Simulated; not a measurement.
# TaRu: where the electrons are, part 2 of 2

Aim: see in TaRu how the density differs from that of free atoms, which states sit where, where an added electron goes, where a hole goes and how compression changes the bonding charge. The geometry is as listed and is not relaxed.

DFT LDA, scalar-relativistic, plane waves, PAW.

### 5 Adding 0.25 electron a cell

A uniform background keeps the cell neutral, and the atoms stay fixed.

Contents of input.yaml:

```yaml
crystal:
  lattice:
    - [3.053, 0.0, 0.0]
    - [0.0, 3.053, 0.0]
    - [0.0, 0.0, 3.389]
  atoms:
    - { symbol: Ta, position: [0.5, 0.5, 0.5] }
    - { symbol: Ru, position: [0.0, 0.0, 0.0] }
total_charge: -0.25
basis:
  ecutwfc: 420
  fft_grid_basis: typed
kpoints:
  mp_grid: { grid: [12, 12, 10] }
hamiltonian:
  xc: lda
  pseudopotentials: { kind: paw }
scf:
  occupations: { method: gaussian, width: 0.05 }
output:
  forces: true
  stress: true
  eigenvalues: true
  bader: true
  write_density: true
  volumetric_format: npy
```

Started as:

```sh
> dft run input.yaml --threads 1 --pin off --max-ram 2560MiB --backend cpu --events-out ev --progress --plain --runs-dir out
```

The program printed (excerpt; [...] marks lines left out):

```text
Warning: RAYON_NUM_THREADS=1 ignored (pool sized by the plan → 1); use --threads N
[...]
Pseudopotentials: kind: paw
Pseudopotential: Ta, paw, valence charge 13, recommended cutoff 420 eV (normal), Ta.paw
Pseudopotential: Ru, paw, valence charge 16, recommended cutoff 420 eV (normal), Ru.paw
Functional definition: SPW92
[...]
Crystal: 2 atoms, lattice volume = 31.588 Å³
Basis set: ecut = 420 eV, 643 PW (Γ)
Bands: 19, of which v1, the nominal top of the filled ones, is band 15 counted from 1 (14 counted from 0)
Symmetry: 16 space group operations
Space group: P4/mmm (ITA 123), of the structure as read, at distance tolerance 3.2e-5 Å
k-points: 168 of 1440
[...]
SCF iter   1: F=—  HF=-15436.313311 eV  |F-HF|=—  |Δ(HF+E_count)|=         —  Δρ=5.47e-2  dr2=1.43e0  ethr=1.77e-3  ⟨swp⟩=5.5  Hψ=13820  notcnv=0
[...]
SCF converged after 7 iterations
Free energy (F): -15436.126529 eV
[...]
E sigma→0 (E₀):  -15436.125136 eV
Entropy (-TS):   -0.002785 eV (-1.392 meV/atom)
Fermi energy:    21.224683 eV
[...]
--- Forces (eV/Å), atoms counted from 1 ---
  atom   1  Ta    -0.00000000     0.00000000     0.00000000
  atom   2  Ru     0.00000000     0.00000000     0.00000000
[...]
--- Stress (GPa, compression-positive) ---
      -18.686339       0.000000       0.000000
        0.000000     -18.686339       0.000000
        0.000000       0.000000      -9.231211
  P = ⅓ Tr σ = -15.5346 GPa (-155.346 kbar)
--- Band table (eV; the first three rows and the last of 168) ---
  k-point 0: bands = ["-51.6017", "-47.1491", "-21.6464", "-21.6353", "-21.6353", "-13.6006", "-13.4532", "-13.4532", "12.3765", "15.2235", "15.4316", "18.7509", "18.7509", "19.5970", "21.5304", "22.8897", "25.4309", "25.5543", "25.5543"]
[...]
--- Bader charges: 2 sites ---
  site symbol  charge [e]  shift [e]
     0     Ta      0.8941     0.0011
     1     Ru     -1.1441     0.0011
  estimated error of the sums over rays = 5.7e-4 e
```

Run time: 24 s. Hardware: 1 thread of Arm Neoverse V1, shared host; peak memory 0.36 GiB.

Change of density for each electron added.

Density after less before, for each carrier, in a lattice plane of the grid's cell (edges 3.05 and 3.39 Å, at 0.000 of the third edge), which holds Ru.

Ten even steps from '0' (14.23 × 10⁻³ per Å³) to '9' (165.12 × 10⁻³ per Å³):
```
5434542100000001245434
8521221100000001122125
9742110000000000011247
8642110000000000011246
5432110000000000011234
3221110000000000011122
1111000001111100000111
0000000001111100000000
0000000001111100000000
0000000001111100000000
0000000001111100000000
0000000001111100000000
1111000001111100000111
3221110000000000011122
5432110000000000011234
8642110000000000011246
9742110000000000011247
8521221100000001122125
5434542100000001245434
5557863110000011368755
```
Columns run along the first of these edges and rows up along the second, over one cell in 22 and 20 even steps from the bottom left corner. Atoms in the plane (fractional): Ru at (0.00, 0.00).

*Where does the doped charge go?*

In space (atomic cells sized by Bader volumes, not orbital character) the change of density that the added electron brings, screening included, divides as Ru about 50 % and Ta about 50 %; this need not match the band edge's orbital character. Outside the cores it is densest at the edge of the Ru core regions. There is almost no counter-flow of charge.

### 6 Removing 0.25 electron a cell

A uniform background keeps the cell neutral, and the atoms stay fixed.

Contents of input.yaml:

```yaml
crystal:
  lattice:
    - [3.053, 0.0, 0.0]
    - [0.0, 3.053, 0.0]
    - [0.0, 0.0, 3.389]
  atoms:
    - { symbol: Ta, position: [0.5, 0.5, 0.5] }
    - { symbol: Ru, position: [0.0, 0.0, 0.0] }
total_charge: 0.25
basis:
  ecutwfc: 420
  fft_grid_basis: typed
kpoints:
  mp_grid: { grid: [12, 12, 10] }
hamiltonian:
  xc: lda
  pseudopotentials: { kind: paw }
scf:
  occupations: { method: gaussian, width: 0.05 }
output:
  forces: true
  stress: true
  eigenvalues: true
  bader: true
  write_density: true
  volumetric_format: npy
```

Started as:

```sh
> dft run input.yaml --threads 1 --pin off --max-ram 2560MiB --backend cpu --events-out ev --progress --plain --runs-dir out
```

The program printed (excerpt; [...] marks lines left out):

```text
Warning: RAYON_NUM_THREADS=1 ignored (pool sized by the plan → 1); use --threads N
[...]
[... 4 set-up lines as earlier in the session ...]
[...]
Crystal: 2 atoms, lattice volume = 31.588 Å³
Basis set: ecut = 420 eV, 643 PW (Γ)
Bands: 19, of which v1, the nominal top of the filled ones, is band 14 counted from 1 (13 counted from 0)
[... 2 set-up lines as earlier in the session ...]
k-points: 168 of 1440
[...]
SCF iter   1: F=—  HF=-15446.775113 eV  |F-HF|=—  |Δ(HF+E_count)|=         —  Δρ=3.89e-2  dr2=6.84e-1  ethr=1.77e-3  ⟨swp⟩=5.5  Hψ=13927  notcnv=0
[...]
SCF converged after 7 iterations
Free energy (F): -15446.679404 eV
[...]
E sigma→0 (E₀):  -15446.677704 eV
Entropy (-TS):   -0.003399 eV (-1.700 meV/atom)
Fermi energy:    20.993130 eV
[...]
--- Forces (eV/Å), atoms counted from 1 ---
  atom   1  Ta     0.00000000    -0.00000000     0.00000000
  atom   2  Ru    -0.00000000     0.00000000     0.00000000
[...]
--- Stress (GPa, compression-positive) ---
       -3.293379       0.000000       0.000000
        0.000000      -3.293379       0.000000
        0.000000       0.000000      -9.916440
  P = ⅓ Tr σ = -5.5011 GPa (-55.011 kbar)
--- Band table (eV; the first three rows and the last of 168) ---
  k-point 0: bands = ["-51.7665", "-47.3485", "-21.8308", "-21.7576", "-21.7576", "-13.7464", "-13.6174", "-13.6174", "12.5274", "15.2928", "15.5071", "18.7311", "18.7311", "19.5990", "21.5184", "22.8466", "25.3648", "25.4915", "25.4915"]
[...]
--- Bader charges: 2 sites ---
  site symbol  charge [e]  shift [e]
     0     Ta      1.1769     0.0013
     1     Ru     -0.9269     0.0013
  estimated error of the sums over rays = 6.0e-4 e
```

Wall time 24 s (1 thread of Arm Neoverse V1, shared host); peak memory 0.36 GiB.

Change of density for each electron removed.

Density after less before, for each carrier, in a lattice plane of the grid's cell (edges 3.05 and 3.39 Å, at 0.000 of the third edge), which holds Ru.

Ten even steps from '0' (-281.23 × 10⁻³ per Å³) to '9' (-9.92 × 10⁻³ per Å³):
```
5788778999999999877887
2489999999999999999984
0269999999999999999962
1368999999999999999863
4568899999999999998865
7788899999999999998887
8889999999999999999988
9999999999999999999999
9999999999999999999999
9999999999999999999999
9999999999999999999999
9999999999999999999999
8889999999999999999988
7788899999999999998887
4568899999999999998865
1368999999999999999863
0269999999999999999962
2489999999999999999984
5788778999999999877887
6776568899999998865677
```
Columns run along the first of these edges and rows up along the second, over one cell in 22 and 20 even steps from the bottom left corner. Atoms in the plane (fractional): Ru at (0.00, 0.00).

*Where does the doped charge go?*

- In space (atomic cells sized by Bader volumes, not orbital character) the change of density that the hole brings, screening included, divides as Ru about 50 % and Ta about 50 %; this need not match the band edge's orbital character.
- Outside the cores it is densest at the edge of the Ru core regions.
- There is almost no counter-flow of charge.

### 7 The cell at 85 % of its volume

Fractional coordinates and the k mesh are kept.

Contents of input.yaml:

```yaml
crystal:
  lattice:
    - [2.8920099281, 0.0, 0.0]
    - [0.0, 2.8920099281, 0.0]
    - [0.0, 0.0, 3.2102920558]
  atoms:
    - { symbol: Ta, position: [0.5, 0.5, 0.5] }
    - { symbol: Ru, position: [0.0, 0.0, 0.0] }
basis:
  ecutwfc: 420
  fft_grid_basis: typed
kpoints:
  mp_grid: { grid: [12, 12, 10] }
hamiltonian:
  xc: lda
  pseudopotentials: { kind: paw }
scf:
  occupations: { method: gaussian, width: 0.05 }
output:
  forces: true
  stress: true
  eigenvalues: true
  bader: true
  write_density: true
  volumetric_format: npy
  elf: true
```

Started as:

```sh
> dft run input.yaml --threads 1 --pin off --max-ram 2560MiB --backend cpu --events-out ev --progress --plain --runs-dir out
```

The program printed (excerpt; [...] marks lines left out):

```text
Warning: RAYON_NUM_THREADS=1 ignored (pool sized by the plan → 1); use --threads N
[...]
[... 4 set-up lines as earlier in the session ...]
[...]
Crystal: 2 atoms, lattice volume = 26.850 Å³
Basis set: ecut = 420 eV, 535 PW (Γ)
Bands: 19, of which v1, the nominal top of the filled ones, is band 15 counted from 1 (14 counted from 0)
[... 1 set-up line as earlier in the session ...]
Space group: P4/mmm (ITA 123), of the structure as read, at distance tolerance 3.0e-5 Å
k-points: 168 of 1440
[...]
SCF iter   1: F=—  HF=-15441.019779 eV  |F-HF|=—  |Δ(HF+E_count)|=         —  Δρ=1.35e-2  dr2=4.47e-2  ethr=1.77e-3  ⟨swp⟩=5.6  Hψ=14538  notcnv=0
[...]
SCF converged after 6 iterations
Free energy (F): -15441.011267 eV
[...]
E sigma→0 (E₀):  -15441.009671 eV
Entropy (-TS):   -0.003192 eV (-1.596 meV/atom)
Fermi energy:    25.476019 eV
[...]
--- Forces (eV/Å), atoms counted from 1 ---
  atom   1  Ta     0.00000000     0.00000000     0.00000000
  atom   2  Ru    -0.00000000     0.00000000     0.00000000
[...]
--- Stress (GPa, compression-positive) ---
       45.580199       0.000000       0.000000
        0.000000      45.580199       0.000000
        0.000000       0.000000      45.466156
  P = ⅓ Tr σ = 45.5422 GPa (455.422 kbar)
--- Band table (eV; the first three rows and the last of 168) ---
  k-point 0: bands = ["-47.5883", "-42.5528", "-17.7405", "-17.6044", "-17.6044", "-9.0471", "-8.8323", "-8.8323", "16.0063", "18.1381", "18.4221", "22.5209", "22.5209", "23.6143", "25.8897", "27.5924", "30.7609", "30.9378", "30.9378"]
[...]
--- Bader charges: 2 sites ---
  site symbol  charge [e]  shift [e]
     0     Ta      1.0196     0.0051
     1     Ru     -1.0196     0.0051
  estimated error of the sums over rays = 6.5e-4 e
```

Run time: 24 s. Hardware: 1 thread of Arm Neoverse V1, shared host; peak memory 0.35 GiB.

Deformation density at this volume.

Deformation density in a lattice plane of the grid's cell (edges 2.89 and 3.21 Å, at 0.000 of the third edge), which holds Ru.

Ten even steps from '0' (-378.62 × 10⁻³ e/Å³) to '9' (64.94 × 10⁻³ e/Å³):
```
6764113678999876311467
5665445789999987544566
2345667899999998766543
2346788999999999887643
4567899999999999998765
7778999999999999999877
8889999999999999999988
9999999999999999999999
9999999998888899999999
9999999988888889999999
9999999998888899999999
9999999999999999999999
8889999999999999999988
7778999999999999999877
4567899999999999998765
2346788999999999887643
2345667899999998766543
5665445789999987544566
6764113678999876311467
6652002578999875200256
```
Columns run along the first of these edges and rows up along the second, over one cell in 22 and 20 even steps from the bottom left corner. Atoms in the plane (fractional): Ru at (0.00, 0.00).

- Ru–Ta (2.60 Å): Δρ is +0.05 e/Å³ at the midpoint.
- Ta–Ta (2.89 Å): Δρ is +0.01 e/Å³ at the midpoint.
- Ru–Ru (2.89 Å): Δρ is +0.05 e/Å³ at the midpoint.
- Outside the cores the largest gain is 0.07 e/Å³, 1.5 Å from a Ru nucleus, and the largest loss 0.1 e/Å³, at the edge of the Ru core regions.
- The rearranged charge, half the integral of |Δρ|, is about 0.30 e an atom.
- Bader charges: Ta +1.02 and Ru −1.02 e.

### 8 Summary of results

This closing draws on all 2 parts.

| quantity | value |
| --- | --- |
| gap on the mesh | none (metal) |
| pressure | -10.6 GPa |
| Bader charges | Ta +1.04, Ru -1.04 e |
| the states at the Fermi level | Ta 5d (55 %) and Ru 4d (40 %) |
| at 85 % volume | 45.5 GPa, gap none (metal), Bader Ta +1.02, Ru -1.02 e |

In space (atomic cells sized by Bader volumes, not orbital character) the change of density that the added electron brings, screening included, divides as Ru about 50 % and Ta about 50 %; this need not match the band edge's orbital character. In space (atomic cells sized by Bader volumes, not orbital character) the change of density that the hole brings, screening included, divides as Ru about 50 % and Ta about 50 %; this need not match the band edge's orbital character. Ru–Ta goes from 2.74 to 2.60 Å with the volume, and the deformation density at its midpoint stays at +0.05 e/Å³. Spin-orbit coupling is left out for Ta.
